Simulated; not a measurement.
# C₃H₉NOZn: a spread of methods and bases, part 2 of 2

Gaussian basis; the settings change from run to run.

## (6) SVWN5/6-31G*

This run has charge -1, multiplicity 2, restricted open-shell orbitals, coordinates scaled by 1.12, the search for lower states set to full.

The input, in.yaml:

```yaml
crystal:
  periodic: [false, false, false]
  atoms:
    - {symbol: C, position_ang: [-0.590441, -1.391564, 1.292436]}
    - {symbol: C, position_ang: [0.740870, -0.345962, 1.124202]}
    - {symbol: C, position_ang: [1.767963, -0.844251, -0.137192]}
    - {symbol: O, position_ang: [0.282015, 1.143993, 0.939431]}
    - {symbol: Zn, position_ang: [-0.770317, 1.789736, -0.617834]}
    - {symbol: N, position_ang: [-1.829388, 2.728985, -2.069645]}
    - {symbol: H, position_ang: [-0.237828, -2.536980, 1.544323]}
    - {symbol: H, position_ang: [-1.240365, -1.421749, 0.249529]}
    - {symbol: H, position_ang: [-1.323796, -1.004093, 2.190732]}
    - {symbol: H, position_ang: [1.385077, -0.378361, 2.174335]}
    - {symbol: H, position_ang: [1.152146, -0.866701, -1.201025]}
    - {symbol: H, position_ang: [2.213458, -1.968195, 0.057751]}
    - {symbol: H, position_ang: [2.706334, -0.068822, -0.252362]}
    - {symbol: H, position_ang: [-1.351679, 2.765361, -3.095025]}
    - {symbol: H, position_ang: [-2.904061, 2.398615, -2.199655]}
basis:
  gaussian: {orbitals: "6-31G*"}
total_charge: -1
magnetization: {spin_polarized: false, initial_magnetization: 1}
hamiltonian: {xc: {name: SVWN5}}
scf: {lower_state_search: full}
```

Command:

```bash
> dft run in.yaml --threads 4 --pin off --events-out ev --progress --plain --max-ram 11315MiB
```

Output, shortened:

```text
Functional definition: SVWN5
  name "SVWN5"
  cite "Dirac, Proc. Camb. Phil. Soc. 26, 376 (1930) doi:10.1017/S0305004100016108"
  cite "Slater, Phys. Rev. 81, 385 (1951) doi:10.1103/PhysRev.81.385"
  cite "Vosko, Wilk & Nusair, Can. J. Phys. 58, 1200 (1980) doi:10.1139/p80-159"
[...]
1602 factors; their error is unknown
[...]
mean field -55066.16550084 eV, -2023.6442569683 hartree, gradient 3.9e-5 eV, S^2 0.750000; 12 other end points of the search recorded, 0 dependent functions left out
reference -55066.16554846 eV, -2023.6442587184 hartree; 37, 36 occupied and 92, 93 virtual orbitals, 1602 factors
Total energy: -55066.16554846 eV, -2023.6442587184 hartree
```

Run time: 9 s. Hardware: 4 threads of Arm Neoverse V2, shared host.

## (7) r2SCAN50/def2-TZVPP

This run has atoms shaken by 0.08 Å, the search for lower states set to light.

The input, in.yaml:

```yaml
crystal:
  periodic: [false, false, false]
  atoms:
    - {symbol: C, position_ang: [-0.417264, -1.234746, 1.018406]}
    - {symbol: C, position_ang: [0.539414, -0.277348, 0.953349]}
    - {symbol: C, position_ang: [1.624777, -0.777885, -0.164343]}
    - {symbol: O, position_ang: [0.381074, 1.121364, 0.879192]}
    - {symbol: Zn, position_ang: [-0.630119, 1.566602, -0.632255]}
    - {symbol: N, position_ang: [-1.558197, 2.430605, -1.687601]}
    - {symbol: H, position_ang: [-0.089740, -2.371373, 1.396655]}
    - {symbol: H, position_ang: [-1.212943, -1.391666, 0.272942]}
    - {symbol: H, position_ang: [-1.210766, -0.988237, 1.977548]}
    - {symbol: H, position_ang: [1.305569, -0.307945, 1.885167]}
    - {symbol: H, position_ang: [0.971924, -0.864470, -1.138236]}
    - {symbol: H, position_ang: [2.201701, -1.704469, -0.068700]}
    - {symbol: H, position_ang: [2.432271, -0.079279, -0.184714]}
    - {symbol: H, position_ang: [-1.304321, 2.550076, -2.788132]}
    - {symbol: H, position_ang: [-2.719000, 2.246577, -1.937283]}
basis:
  gaussian: {orbitals: def2-TZVPP}
hamiltonian: {xc: {name: r2SCAN50}}
scf: {lower_state_search: light}
```

Same command.

Output, shortened:

```text
Functional definition: r2SCAN50
  name "r2SCAN50"
  cite "Bursch, Neugebauer, Ehlert & Grimme, J. Chem. Phys. 156, 134105 (2022) doi:10.1063/5.0086040"
  cite "Furness, Kaplan, Ning, Perdew & Sun, J. Phys. Chem. Lett. 11, 8208 (2020) doi:10.1021/acs.jpclett.0c02405"
  cite "Furness, Kaplan, Ning, Perdew & Sun, J. Phys. Chem. Lett. 11, 9248 (2020) doi:10.1021/acs.jpclett.0c03077"
  parent r2scan
[...]
2180 factors; their error is unknown
[...]
mean field -55206.44182032 eV, -2028.7993166263 hartree, gradient 9.2e-6 eV, S^2 0.000000; 0 other end points of the search recorded, 0 dependent functions left out
reference -55206.44183052 eV, -2028.7993170015 hartree; 36, 36 occupied and 309, 309 virtual orbitals, 2180 factors
Total energy: -55206.44183052 eV, -2028.7993170015 hartree
```

Run time: 12 s. Hardware: 4 threads of Arm Neoverse V2, shared host; peak memory 1 GiB.

## (8) PBE-QIDH/def2-TZVPD

Set apart from the defaults: atoms shaken by 0.08 Å.

The input, in.yaml:

```yaml
crystal:
  periodic: [false, false, false]
  atoms:
    - {symbol: C, position_ang: [-0.520419, -1.266572, 1.152228]}
    - {symbol: C, position_ang: [0.751144, -0.330760, 1.153790]}
    - {symbol: C, position_ang: [1.747128, -0.798828, -0.154052]}
    - {symbol: O, position_ang: [0.373206, 1.038356, 0.748452]}
    - {symbol: Zn, position_ang: [-0.587480, 1.671680, -0.618943]}
    - {symbol: N, position_ang: [-1.630548, 2.443855, -1.716044]}
    - {symbol: H, position_ang: [-0.181486, -2.335810, 1.300465]}
    - {symbol: H, position_ang: [-1.007665, -1.290827, 0.277266]}
    - {symbol: H, position_ang: [-1.197881, -0.843734, 1.917160]}
    - {symbol: H, position_ang: [1.228099, -0.329657, 1.951636]}
    - {symbol: H, position_ang: [0.955741, -0.672503, -1.033737]}
    - {symbol: H, position_ang: [2.036226, -1.769658, 0.051750]}
    - {symbol: H, position_ang: [2.453163, -0.082743, -0.212718]}
    - {symbol: H, position_ang: [-1.069127, 2.584257, -2.702651]}
    - {symbol: H, position_ang: [-2.615990, 2.126729, -2.014858]}
basis:
  gaussian: {orbitals: def2-TZVPD}
hamiltonian: {xc: {name: PBE-QIDH}}
```

Same command.

Output, shortened:

```text
Functional definition: PBE-QIDH
  name "PBE-QIDH"
  cite "Brémond, Sancho-García, Pérez-Jiménez & Adamo, J. Chem. Phys. 141, 031101 (2014) doi:10.1063/1.4890314"
  cite "Perdew, Burke & Ernzerhof, Phys. Rev. Lett. 77, 3865 (1996) doi:10.1103/PhysRevLett.77.3865"
[...]
2298 factors; integrals over basis functions are off by at most 9.3e-4 eV
[...]
mean field -55178.03273961 eV, -2027.7553021667 hartree, gradient 3.1e-6 eV, S^2 0.000000; 0 other end points of the search recorded, 0 dependent functions left out
10 core orbitals not correlated: weight in the atoms' cores, before any rotation towards them, 1.000 or more for the frozen orbitals, at most 0.000 for the correlated occupied ones
reference -55178.03276176 eV, -2027.7553029807 hartree; 26, 26 occupied and 284, 284 virtual orbitals, 2298 factors
second order -50.49238751 eV of doubles, -0.00000000 eV of singles
Total energy: -55194.86355759 eV, -2028.3738233193 hartree
```

It took 19 s on 4 threads of Arm Neoverse V2, shared host; peak memory 1.4 GiB.

## (9) PBEsol/def2-mTZVP

Set apart from the defaults: a grid of angular degree 23, D3(BJ) dispersion.

The input, in.yaml:

```yaml
crystal:
  periodic: [false, false, false]
  atoms:
    - {symbol: C, position_ang: [-0.527179, -1.242468, 1.153961]}
    - {symbol: C, position_ang: [0.661491, -0.308895, 1.003752]}
    - {symbol: C, position_ang: [1.578538, -0.753796, -0.122493]}
    - {symbol: O, position_ang: [0.251799, 1.021422, 0.838778]}
    - {symbol: Zn, position_ang: [-0.687783, 1.597979, -0.551638]}
    - {symbol: N, position_ang: [-1.633382, 2.436594, -1.847897]}
    - {symbol: H, position_ang: [-0.212347, -2.265161, 1.378860]}
    - {symbol: H, position_ang: [-1.107469, -1.269419, 0.222794]}
    - {symbol: H, position_ang: [-1.181961, -0.896512, 1.956011]}
    - {symbol: H, position_ang: [1.236676, -0.337822, 1.941370]}
    - {symbol: H, position_ang: [1.028702, -0.773840, -1.072344]}
    - {symbol: H, position_ang: [1.976302, -1.757317, 0.051564]}
    - {symbol: H, position_ang: [2.416370, -0.061448, -0.225324]}
    - {symbol: H, position_ang: [-1.206857, 2.469072, -2.763415]}
    - {symbol: H, position_ang: [-2.592911, 2.141620, -1.963978]}
basis:
  gaussian: {orbitals: def2-mTZVP, final_grid: {core_spheres: 8, valence_spheres: 7, degree: 23}}
hamiltonian: {xc: {name: PBEsol}, dispersion: d3bj}
output: {forces: true}
```

Same command.

Output, shortened:

```text
Functional definition: PBEsol
  name "PBEsol"
  cite "Perdew et al., Phys. Rev. Lett. 100, 136406 (2008) doi:10.1103/PhysRevLett.100.136406"
  cite "Perdew, Burke & Ernzerhof, Phys. Rev. Lett. 77, 3865 (1996) doi:10.1103/PhysRevLett.77.3865"
  parent pbesol
[...]
1616 factors; their error is unknown
[...]
mean field -55137.24887824 eV, -2026.2565229055 hartree, gradient 3.5e-5 eV, S^2 0.000000; 0 other end points of the search recorded, 0 dependent functions left out
[...]
reference -55137.24892271 eV, -2026.2565245398 hartree; 36, 36 occupied and 124, 124 virtual orbitals, 1616 factors
Total energy: -55137.37316793 eV, -2026.2610904677 hartree
Atom 0 at    -0.527179    -1.242468     1.153961 Å, force     0.224822     0.132668     0.001677 eV/Å
Atom 1 at     0.661491    -0.308895     1.003752 Å, force    -0.156793    -0.288276    -0.380627 eV/Å
[...]
Atom 5 at    -1.633382     2.436594    -1.847897 Å, force     0.329319     0.171406     0.644759 eV/Å
Atom 6 at    -0.212347    -2.265161     1.378860 Å, force     0.089328    -0.333493     0.074566 eV/Å
Atom 7 at    -1.107469    -1.269419     0.222794 Å, force    -0.153931     0.022741    -0.292204 eV/Å
Atom 8 at    -1.181961    -0.896512     1.956011 Å, force    -0.208866     0.111500     0.241857 eV/Å
Atom 9 at     1.236676    -0.337822     1.941370 Å, force     0.196004     0.015401     0.328747 eV/Å
Atom 10 at     1.028702    -0.773840    -1.072344 Å, force    -0.193811     0.014322    -0.267165 eV/Å
Atom 11 at     1.976302    -1.757317     0.051564 Å, force     0.136984    -0.322702     0.046516 eV/Å
Atom 12 at     2.416370    -0.061448    -0.225324 Å, force     0.252220     0.219657    -0.039996 eV/Å
Atom 13 at    -1.206857     2.469072    -2.763415 Å, force     0.298204     0.001068    -0.493101 eV/Å
Atom 14 at    -2.592911     2.141620    -1.963978 Å, force    -0.539964    -0.197759    -0.009780 eV/Å
Dipole moment:    -0.094532    -0.304101    -0.290018 e Å
```

It took 1.6 s on 4 threads of Arm Neoverse V2, shared host.

Largest force 0.744 eV/Å, dipole 2.07 D.

## (10) The runs in one table

```
                level  charge  multiplicity  geometry  functions  energy (eV)   time
  CAM-B3LYP/def2-SVPD       0             1   relaxed        209   -55204.087  7.5 s
    B3LYP5/def2-TZVPD       1             2    shaken        320   -55201.087   83 s
    rPW86-PBE/cc-pVDZ       0             1   relaxed        158   -55252.477    7 s
PBE-QIDH/ANO-RCC-VTZP       0             3   relaxed        335   -55647.172  3 min
         SVWN5/6-31G*      -1             2    scaled        129   -55066.166    9 s
  r2SCAN50/def2-TZVPP       0             1    shaken        345   -55206.442   12 s
  PBE-QIDH/def2-TZVPD       0             1    shaken        320   -55194.864   19 s
    PBEsol/def2-mTZVP       0             1   relaxed        160   -55137.373  1.6 s
```

## (11) What came out

The summary covers parts 1 to 2.

```
                                         quantity                         value
                                             runs                             8
                                         quickest      PBEsol/def2-mTZVP, 1.6 s
                                          slowest  PBE-QIDH/ANO-RCC-VTZP, 3 min
spread of total energies, same state and geometry                      115.1 eV
                  dipole, same state and geometry                1.92 to 2.11 D
```

Run time spans a factor of 112, from PBEsol/def2-mTZVP to PBE-QIDH/ANO-RCC-VTZP. The jobs differ in tasks and options as well as level. Total energies at one charge and spin differ by 115 eV between levels, so only differences within one level mean anything. At the PBE0-D4/def2-TZVP geometry and in the same state, the sound runs without point charges leave forces up to 1.03 eV/Å (rPW86-PBE/cc-pVDZ). At that geometry and state the dipole changes by 10 % between the lowest and highest value.
